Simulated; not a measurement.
# CaLa2F: what a guessed cell relaxes into, part 2 of 2

The task: take a trial cell of CaLa2F to zero force and stress.

DFT PBE, scalar-relativistic, plane waves, PAW. The steps go on from the part before.

### Step 4. Full relaxation

The end of the coarse run is made exact in the group found at a tolerance of 0.06 Å and reduced to its primitive cell.

The input, input.yaml:

```yaml
crystal:
  lattice:
    - [4.3042734599, 0.0, 0.0]
    - [0.0, 4.3042734599, 0.0]
    - [0.0, 0.0, 6.5178357029]
  atoms:
    - { symbol: Ca, position: [0.5, 0.5, 0.5] }
    - { symbol: La, position: [0.0, 0.0, 0.5] }
    - { symbol: La, position: [0.5, 0.5, 0.0] }
    - { symbol: F, position: [0.0, 0.0, 0.0] }
basis:
  ecutwfc: 420
kpoints:
  mp_grid: { grid: [12, 12, 8] }
hamiltonian:
  xc: pbe
scf:
  occupations: { method: gaussian, width: 0.1 }
output:
  forces: true
  stress: true
  eigenvalues: true
  write_density: true
  write_potential: true
  elf: true
  volumetric_format: npy
relax:
  adjacent_minimum: "off"
  f_tol: 0.01
  max_steps: 80
  cell: { stress_tol: 0.05 }
```

Launch:

```console
$ dft run input.yaml --threads 1 --pin off --max-ram 2048MiB --backend cpu --events-out ev --progress --plain --runs-dir out
```

Standard output:

```text
Warning: RAYON_NUM_THREADS=1 ignored (pool sized by the plan → 1); use --threads N
Engine: dft, aarch64-unknown-linux-gnu
Pseudopotentials: kind: paw
Pseudopotential: Ca, paw, valence charge 10, recommended cutoff 420 eV (normal), Ca.paw
Pseudopotential: La, paw, valence charge 11, recommended cutoff 420 eV (normal), La.paw
Pseudopotential: F, paw, valence charge 7, recommended cutoff 420 eV (normal), F.paw
Functional definition: PBE
  parameter kappa = 0.804
  parameter beta = 0.06672455060314922
  exchange = pbe_x(kappa = kappa, mu = beta*pi^2/3)
  correlation = pbe_c(beta = beta)
Crystal: 4 atoms, lattice volume = 120.754 Å³
Basis set: ecut = 420 eV, 2309 PW (Γ), exchange–correlation on 60×60×90 points (8 copies of the dense FFT grid, shifted against one another)
Bands: 24, of which v1, the nominal top of the filled ones, is band 20 counted from 1 (19 counted from 0)
Symmetry: 16 space group operations
Space group: P4/mmm (ITA 123), of the structure as read, at distance tolerance 4.9e-5 Å
k-points: 140 of 1152
Non-local potential: Ca, projectors of the file, l = 0: 3, l = 1: 2, l = 2: 2
Non-local potential: La, projectors of the file, l = 0: 3, l = 1: 2, l = 2: 2, l = 3: 3
Non-local potential: F, projectors of the file, l = 0: 2, l = 1: 2, l = 2: 1
PAW form: soft (Blöchl's): semilocal exchange-correlation on the pseudo side does not see the compensation charge
PAW one-centre angular grid: Ca, 110 points (default); XC on 64 Gauss nodes
PAW one-centre angular grid: La, 590 points (default); XC on 64 Gauss nodes
PAW one-centre angular grid: F, 110 points (default); XC on 64 Gauss nodes
Initial density: superposition of atomic densities (neutral atoms: chi_scale 0, normalization atom), corrected by the library's trained network
Initial wavefunctions: pseudopotential atomic-orbital guess
Functional: x = pbe(κ = 0.804, μ = 0.2195149727645171), c = pbe(β = 0.06672455060314922)
SCF iter   1: F=—  HF=-15124.666438 eV  |F-HF|=—  |Δ(HF+E_count)|=         —  Δρ=5.82e-3  dr2=1.36e-1  ethr=1.77e-3  ⟨swp⟩=8.3  Hψ=18043  notcnv=0
preconditioner: auto → Kerker (q_TF=auto, 2.260 Å⁻¹)  [metal: Δε(μ)=0.007 eV  Ē_g=3.611 eV  σ=0.100 eV  W_gap=0.04  n_scr=20 (ndim 8)  ℏωp=12.2 eV  f_vac=0.000  D(μ)=5.74/eV (n_scr^D=50)]
SCF iter   2: F=—  HF=-15124.658082 eV  |F-HF|=—  |Δ(HF+E_count)|=   8.36e-3  Δρ=3.55e-3  dr2=2.38e-2  ethr=3.48e-4  ⟨swp⟩=3.2  Hψ=5819  notcnv=0  defer=1
SCF iter   3: F=—  HF=-15124.656406 eV  |F-HF|=—  |Δ(HF+E_count)|=   1.68e-3  Δρ=1.63e-3  dr2=8.07e-3  ethr=6.11e-5  ⟨swp⟩=3.4  Hψ=6480  notcnv=0  defer=1
SCF iter   4: F=—  HF=-15124.655786 eV  |F-HF|=—  |Δ(HF+E_count)|=   6.21e-4  Δρ=6.27e-4  dr2=8.83e-4  ethr=2.07e-5  ⟨swp⟩=2.1  Hψ=4915  notcnv=0  defer=1
SCF iter   5: F=—  HF=-15124.655733 eV  |F-HF|=—  |Δ(HF+E_count)|=   5.30e-5  Δρ=4.84e-4  dr2=2.01e-4  ethr=2.26e-6  ⟨swp⟩=2.0  Hψ=5400  notcnv=0  defer=1
SCF iter   6: F=—  HF=-15124.655709 eV  |F-HF|=—  |Δ(HF+E_count)|=   2.32e-5  Δρ=1.93e-4  dr2=4.82e-5  ethr=5.15e-7  ⟨swp⟩=2.0  Hψ=5598  notcnv=0  defer=1
SCF iter   7: F=—  HF=-15124.655784 eV  |F-HF|=—  |Δ(HF+E_count)|=   7.45e-5  Δρ=5.45e-5  dr2=4.70e-6  ethr=1.24e-7  ⟨swp⟩=2.0  Hψ=5533  notcnv=0  defer=1
SCF iter   8: F=—  HF=-15124.655785 eV  |F-HF|=—  |Δ(HF+E_count)|=   9.53e-7  Δρ=1.44e-5  dr2=2.75e-7  ethr=1.20e-8  ⟨swp⟩=2.1  Hψ=5705  notcnv=0  defer=1
SCF iter   9: F=-15124.655785 eV  HF=-15124.655785 eV  |F-HF|=2.89e-8  |Δ(HF+E_count)|=   3.55e-8  Δρ=4.79e-6  dr2=5.63e-8  ethr=2.56e-10  ⟨swp⟩=16.0  Hψ=30931  notcnv=0
SCF 1 converged in 9 iterations: F = -15124.655785 eV  dr2 = 5.63e-8
relax step   1: F+E_penalty+E_count = -15124.65578482 eV  Δ(F+E_penalty+E_count) = +0.000e0 eV  max|allowed force component| = 9.590e-30 eV/Å  Δτ_max = 0.0000 Å  P = -0.014 GPa  Ω = 120.754 Å³  (9 SCF iters, dr2 threshold 1.00e-7 eV, accepted)
Crystal: 4 atoms, lattice volume = 120.646 Å³
Basis set: ecut = 420 eV, 2325 PW (Γ), exchange–correlation on 60×60×90 points (8 copies of the dense FFT grid, shifted against one another)
Initial density: handed on by an earlier stage of this run
Initial wavefunctions: those handed on with the density
iter 1 solved again at ethr=4.74e-7 eV; its pass at ethr=3.10e-3 eV (dr2=1.85e-4 eV) is discarded
SCF iter   1: F=—  HF=-15124.656107 eV  |F-HF|=—  |Δ(HF+E_count)|=         —  Δρ=3.38e-4  dr2=2.51e-4  ethr=4.74e-7  ⟨swp⟩=3.0  Hψ=24744  notcnv=0
preconditioner: auto → Kerker (q_TF=auto, 2.260 Å⁻¹)  [metal: Δε(μ)=0.007 eV  Ē_g=3.579 eV  σ=0.100 eV  W_gap=0.04  n_scr=20 (ndim 8)  ℏωp=12.2 eV  f_vac=0.000  D(μ)=5.79/eV (n_scr^D=50)]
SCF iter   2: F=—  HF=-15124.656064 eV  |F-HF|=—  |Δ(HF+E_count)|=   4.33e-5  Δρ=1.75e-4  dr2=4.49e-5  ethr=4.74e-7  ⟨swp⟩=2.0  Hψ=4678  notcnv=0
SCF iter   3: F=—  HF=-15124.656131 eV  |F-HF|=—  |Δ(HF+E_count)|=   6.69e-5  Δρ=8.11e-5  dr2=1.60e-5  ethr=1.15e-7  ⟨swp⟩=2.0  Hψ=5639  notcnv=0
SCF iter   4: F=—  HF=-15124.656127 eV  |F-HF|=—  |Δ(HF+E_count)|=   3.94e-6  Δρ=2.75e-5  dr2=1.30e-6  ethr=4.10e-8  ⟨swp⟩=2.0  Hψ=4253  notcnv=0
SCF iter   5: F=—  HF=-15124.656126 eV  |F-HF|=—  |Δ(HF+E_count)|=   1.61e-7  Δρ=1.48e-5  dr2=5.35e-7  ethr=3.34e-9  ⟨swp⟩=2.0  Hψ=5647  notcnv=0
SCF iter   6: F=-15124.656126 eV  HF=-15124.656126 eV  |F-HF|=6.89e-9  |Δ(HF+E_count)|=   5.07e-8  Δρ=6.17e-6  dr2=4.44e-8  ethr=1.80e-10  ⟨swp⟩=9.8  Hψ=29239  notcnv=0
SCF 2 converged in 6 iterations: F = -15124.656126 eV  dr2 = 4.44e-8
relax step   2: F+E_penalty+E_count = -15124.65612642 eV  Δ(F+E_penalty+E_count) = -3.416e-4 eV  max|allowed force component| = 4.684e-30 eV/Å  Δτ_max = 0.0000 Å  P = +0.002 GPa  Ω = 120.646 Å³  energy of the carried Pulay correction = +7.329e-5 eV  (6 SCF iters, dr2 threshold 7.01e-8 eV, accepted)
Crystal: 4 atoms, lattice volume = 120.655 Å³
iter 1 solved again at ethr=4.32e-7 eV; its pass at ethr=3.10e-3 eV (dr2=1.68e-4 eV) is discarded
SCF iter   1: F=—  HF=-15124.656116 eV  |F-HF|=—  |Δ(HF+E_count)|=         —  Δρ=2.06e-4  dr2=2.17e-4  ethr=4.32e-7  ⟨swp⟩=2.4  Hψ=23931  notcnv=0
preconditioner: auto → Kerker (q_TF=auto, 2.260 Å⁻¹)  [metal: Δε(μ)=0.004 eV  Ē_g=3.580 eV  σ=0.100 eV  W_gap=0.02  n_scr=20 (ndim 8)  ℏωp=12.2 eV  f_vac=0.000  D(μ)=5.77/eV (n_scr^D=50)]
SCF iter   2: F=—  HF=-15124.656093 eV  |F-HF|=—  |Δ(HF+E_count)|=   2.25e-5  Δρ=9.50e-5  dr2=1.46e-5  ethr=4.32e-7  ⟨swp⟩=2.0  Hψ=3991  notcnv=0
SCF iter   3: F=—  HF=-15124.656165 eV  |F-HF|=—  |Δ(HF+E_count)|=   7.14e-5  Δρ=4.21e-5  dr2=5.47e-6  ethr=3.75e-8  ⟨swp⟩=2.1  Hψ=5542  notcnv=0
SCF iter   4: F=—  HF=-15124.656164 eV  |F-HF|=—  |Δ(HF+E_count)|=   6.58e-7  Δρ=1.14e-5  dr2=1.81e-7  ethr=1.40e-8  ⟨swp⟩=2.0  Hψ=4112  notcnv=0
SCF iter   5: F=—  HF=-15124.656164 eV  |F-HF|=—  |Δ(HF+E_count)|=  2.53e-10  Δρ=8.49e-6  dr2=5.44e-8  ethr=4.63e-10  ⟨swp⟩=2.1  Hψ=5894  notcnv=0
SCF iter   6: F=-15124.656164 eV  HF=-15124.656164 eV  |F-HF|=3.51e-9  |Δ(HF+E_count)|=   9.28e-9  Δρ=2.45e-6  dr2=6.72e-9  ethr=1.94e-11  ⟨swp⟩=8.6  Hψ=25949  notcnv=0
SCF 3 converged in 6 iterations: F = -15124.656164 eV  dr2 = 6.72e-9
  Residual-converged pass: ⟨swp⟩=1.1  Hψ=3928  notcnv=0  max |occ|·‖R‖ = 7.1e-9 eV (tolerance 1.0e-8 eV)  dr2=6.72e-9  dr2_onsite=3.88e-10  max |Δocc| = 3.1e-13
relax step   3: F+E_penalty+E_count = -15124.65616385 eV  Δ(F+E_penalty+E_count) = -3.743e-5 eV  max|allowed force component| = 3.821e-29 eV/Å  Δτ_max = 0.0000 Å  P = -0.003 GPa  Ω = 120.655 Å³  energy of the carried Pulay correction = +6.958e-5 eV  (6 SCF iters, dr2 threshold 7.57e-9 eV, accepted)
Initial wavefunctions: pseudopotential atomic-orbital guess (no wavefunctions were taken with the density)
iter 1 solved again at ethr=1.33e-6 eV; its pass at ethr=3.10e-3 eV (dr2=5.20e-4 eV) is discarded
SCF iter   1: F=—  HF=-15124.656033 eV  |F-HF|=—  |Δ(HF+E_count)|=         —  Δρ=1.37e-5  dr2=3.45e-8  ethr=1.33e-6  ⟨swp⟩=4.7  Hψ=28801  notcnv=0
eigensolver tolerance schedule: the retry pair's looser diagonalisation over-reported the residual by 15094.11 of it (diagonalisation noise at an unbounded share of the residual, at the tolerance the schedule requests for it); recorded, not acted on — ethr = c·dr2/N_el stays at c = 1.0e-1
preconditioner: auto → Kerker (q_TF=auto, 2.260 Å⁻¹)  [metal: Δε(μ)=0.004 eV  Ē_g=3.580 eV  σ=0.100 eV  W_gap=0.02  n_scr=20 (ndim 8)  ℏωp=12.2 eV  f_vac=0.000  D(μ)=5.78/eV (n_scr^D=50)]
SCF iter   2: F=—  HF=-15124.656110 eV  |F-HF|=—  |Δ(HF+E_count)|=   7.67e-5  Δρ=7.83e-6  dr2=1.46e-8  ethr=8.83e-11  ⟨swp⟩=4.3  Hψ=10482  notcnv=0
SCF iter   3: F=—  HF=-15124.656110 eV  |F-HF|=—  |Δ(HF+E_count)|=   7.90e-8  Δρ=2.92e-6  dr2=3.02e-9  ethr=3.75e-11  ⟨swp⟩=2.0  Hψ=5608  notcnv=0
SCF iter   4: F=—  HF=-15124.656110 eV  |F-HF|=—  |Δ(HF+E_count)|=   7.16e-9  Δρ=4.36e-7  dr2=2.78e-10  ethr=7.74e-12  ⟨swp⟩=2.0  Hψ=5592  notcnv=0
SCF iter   5: F=—  HF=-15124.656110 eV  |F-HF|=—  |Δ(HF+E_count)|=  3.09e-11  Δρ=2.91e-7  dr2=9.84e-11  ethr=1.00e-12  ⟨swp⟩=2.0  Hψ=4370  notcnv=0
SCF iter   6: F=-15124.656110 eV  HF=-15124.656110 eV  |F-HF|=1.09e-11  |Δ(HF+E_count)|=  4.91e-11  Δρ=7.64e-8  dr2=2.03e-11  ethr=1.00e-12  ⟨swp⟩=7.9  Hψ=18650  notcnv=0
SCF 4 converged in 6 iterations: F = -15124.656110 eV  dr2 = 2.03e-11
relax step   4: F+E_penalty+E_count = -15124.65610966 eV  Δ(F+E_penalty+E_count) = +5.418e-5 eV  max|allowed force component| = 6.927e-30 eV/Å  Δτ_max = 0.0000 Å  P = -0.004 GPa  Ω = 120.655 Å³  stress off target by 9.05e-3 GPa  SCF on the basis re-selected at this cell (its energy is not comparable with the rows above)  (6 SCF iters)
basis re-selected at this cell: Δ(F+E_penalty+E_count) = +5.418e-5 eV, ΔP = -0.001 GPa vs the last step (what re-selecting the basis moved, of the pressure what is left beyond the Pulay correction that the steps carried, after the strain that the cell walked since its last selection, with what the two solves' SCF thresholds leave and, on support functions, any second-order correction that the steps lacked; it is no measure of the basis error at this ecutwfc). This SCF's stress stands 9.05e-3 GPa from its target on what of the cell is left free (relax.cell.stress_tol is 5.00e-2 GPa) and its largest allowed force component is 6.93e-30 eV/Å (relax.f_tol is 1.00e-2 eV/Å): within both
SCF converged after 6 iterations
Free energy (F): -15124.656110 eV
Harris-Foulkes:  -15124.656110 eV  (|F-HF|=1.09e-11)
Internal energy: -15124.627228 eV  (E = F + TS)
E sigma→0 (E₀):  -15124.641669 eV
Entropy (-TS):   -0.028881 eV (-7.220 meV/atom)
Fermi energy:    9.035562 eV
--- Per-component energies (eV) ---
  E_band       = -286.180143
  E_kinetic    = 867.857070
  E_local      = -2157.009661  (includes V_loc(G=0)·N_el)
  E_nonlocal   = 330.783026
  E_hartree    = 748.370954
  E_xc         = -493.824369
  E_vxc        = -566.077396  (∫ρ·V_xc dr)
  E_paw        = -11892.460848  (= ΣΔE_a)
  E_vpaw       = -258.477130  (= ΣTr[D̂ρ^β])
  E_aug_tail   = 0.002032  (compensation charges beyond the density's cutoff)
  E_ewald      = -2528.345432
  E_smearing   = -0.028881  (= −TS)
  E_closure    = 0.000000  (closes the sum)
  Σ components = -15124.656110   (vs F -15124.656110, Δ=0.00e0)
--- Forces (eV/Å), atoms counted from 1 ---
  atom   1  Ca     0.00000000     0.00000000     0.00000000
  atom   2  La     0.00000000     0.00000000     0.00000000
  atom   3  La     0.00000000     0.00000000     0.00000000
  atom   4  F     -0.00000000    -0.00000000     0.00000000
  max |Σ_I F_I| component: 1.65e-29 eV/Å
--- Stress (GPa, compression-positive) ---
       -0.001618       0.000000       0.000000
        0.000000      -0.001618       0.000000
        0.000000       0.000000      -0.009055
  P = ⅓ Tr σ = -0.0041 GPa (-0.041 kbar)
--- Band table (eV; the first three rows and the last of 140) ---
  k-point 0: bands = ["-31.8267", "-24.7566", "-24.0327", "-14.6108", "-13.0522", "-13.0522", "-12.9354", "-8.3350", "-8.3281", "-8.3281", "-7.6417", "-7.6417", "-7.6340", "3.7543", "3.7543", "3.8471", "6.0353", "7.1299", "8.9039", "9.0256", "9.2218", "9.2218", "9.3083", "9.4269"]
  k-point 1: bands = ["-31.8267", "-24.7568", "-24.0328", "-14.6113", "-13.0521", "-13.0521", "-12.9297", "-8.3441", "-8.3281", "-8.3281", "-7.6420", "-7.6420", "-7.6348", "3.7530", "3.7530", "3.8165", "6.1302", "7.1463", "8.8318", "9.0261", "9.2355", "9.2807", "9.2807", "9.4792"]
  k-point 2: bands = ["-31.8266", "-24.7574", "-24.0328", "-14.6126", "-13.0520", "-13.0520", "-12.9159", "-8.3666", "-8.3281", "-8.3281", "-7.6427", "-7.6427", "-7.6362", "3.7466", "3.7499", "3.7499", "6.3799", "7.1881", "8.6238", "9.0273", "9.0824", "9.4339", "9.4339", "9.6154"]
  k-point 139: bands = ["-31.8197", "-24.7353", "-24.0188", "-14.6171", "-13.1266", "-13.1266", "-12.8839", "-8.5008", "-8.5008", "-8.3572", "-7.7537", "-7.7537", "-7.6032", "3.6865", "3.6865", "3.7322", "8.3762", "8.3762", "8.4100", "8.9454", "8.9454", "9.7864", "9.9146", "9.9280"]
--- Relaxed structure (3 steps of the walk, 3 accepted, 1 SCFs on fresh bases) ---
  F+E_penalty+E_count = -15124.65610966 eV   max|allowed force component| = 6.927e-30 eV/Å   (the final SCF, on the basis selected at the relaxed cell)
  cell:  # Å, volume = 120.6555 Å³
    - [4.310682616894749, 0.0, 0.0]
    - [0.0, 4.310682616894749, 0.0]
    - [0.0, 0.0, 6.493143791191569]
  atoms:
    - { symbol: Ca, position: [0.5, 0.5, 0.5] }
    - { symbol: La, position: [-1.482929554646213e-36, 1.2426021130092578e-37, 0.5] }
    - { symbol: La, position: [0.5, 0.5, 0.0] }
    - { symbol: F, position: [1.3026839734184964e-36, -1.5976312881547597e-37, 0.0] }
```

Run time: 2.5 min. Hardware: 1 thread of Arm Neoverse V1, shared host; peak memory 0.62 GiB.

Step by step:

```
step  E - E(step 1) (eV/cell)  largest force component (eV/Å)  pressure (GPa)  volume (Å³)
   1                   0.0000                          0.0000           -0.01       120.75
   2                  -0.0003                          0.0000            0.00       120.65
   3                  -0.0004                          0.0000            0.00       120.66
   4                  -0.0003                          0.0000            0.00       120.66
```

Step 1 is the start. Step 4 repeats the geometry before it on a plane-wave basis chosen anew for that cell, so its energy need not be comparable with the rows above.

|  | before | after | change |
| --- | --- | --- | --- |
| a (Å) | 4.304 | 4.311 | +0.1 % |
| b (Å) | 4.304 | 4.311 | +0.1 % |
| c (Å) | 6.518 | 6.493 | -0.4 % |
| volume (Å³/atom) | 30.19 | 30.16 | -0.1 % |
| shortest distance (Å) | 3.044 | 3.048 | +0.1 % |
| space group (0.01 Å) | P4/mmm | P4/mmm | same |

Forces and stress were held to the start's 16 operations: a distortion of lower symmetry was not tested.

Density in a lattice plane of the grid's cell (edges 4.31 and 6.49 Å, at 0.000 of the third edge), which holds La and F.

Values in e/Å³, 12 rows by 8 columns:
```
 3.14  0.88  0.11  0.04  0.03  0.04  0.11  0.88
 0.19  0.11  0.05  0.04  0.05  0.04  0.05  0.11
 0.06  0.05  0.05  0.06  0.07  0.06  0.05  0.05
 0.54  0.33  0.13  0.09  0.09  0.09  0.13  0.33
 1.69  1.41  0.42  0.13  0.10  0.13  0.42  1.41
 1.36  1.61  0.65  0.15  0.11  0.15  0.65  1.61
 1.69  1.41  0.42  0.13  0.10  0.13  0.42  1.41
 0.54  0.33  0.13  0.09  0.09  0.09  0.13  0.33
 0.06  0.05  0.05  0.06  0.07  0.06  0.05  0.05
 0.19  0.11  0.05  0.04  0.05  0.04  0.05  0.11
 3.14  0.88  0.11  0.04  0.03  0.04  0.11  0.88
13.95  3.14  0.20  0.04  0.02  0.04  0.20  3.14
```
Columns run along the first of these edges and rows up along the second, over one cell in 8 and 12 even steps from the bottom left corner. Atoms in the plane (fractional): La at (1.00, 0.50), F at (0.00, 0.00).

ELF in the same plane.

Ten even steps from '0' (0.02) to '9' (0.83):
```
8997300000003799
9985100111001589
6531002343200135
1000024777420000
0000136898631000
3211136898631112
9975335787533579
9999534676435999
2489733565337984
0179743464347971
2489733565337984
9999534676435999
9975335787533579
3211136898631112
0000136898631000
1000024777420000
6531002343200135
9985100111001589
8997300000003799
4798410000014897
```
Columns run along the first of these edges and rows up along the second, over one cell in 16 and 20 even steps from the bottom left corner. Atoms in the plane (fractional): La at (1.00, 0.50), F at (0.00, 0.00).

Both are smooth fields of the valence electrons: close to the nuclei they are not physical.

The highest ELF values outside the cores: 0.82 in the shell around F, 0.6 Å from F; 0.80 between the atoms, 2.6 Å from Ca.

### Step 5. Outcome

This closing draws on all 2 parts. Changes of volume or cell count from the first structure of part 1.

| quantity | value |
| --- | --- |
| symmetry at the end (tolerance 0.05 Å) | space group P4/mmm (No. 123) |
| conventional cell | a = 4.311 Å, b = 4.311 Å, c = 6.493 Å, α = 90.00°, β = 90.00°, γ = 90.00° |
| volume | 30.16 Å³/atom |
| energy over the elements (uncorrected; H, N, O, F and Cl as molecules) | -0.50 eV/atom |
| gap on the mesh | none (metal) |

The space group P4/mmm (No. 123) is kept, and the volume per atom grows by 37.4 % from the first guess. A negative formation energy is needed for stability but isn't enough; other structures and compounds were not set against it here. No finished test with a distortion of lower symmetry is shown, so the end may be a saddle point. Spin-orbit coupling is left out for La. The final runs have no spin polarisation, so no magnetic state was tried and one may lie lower.
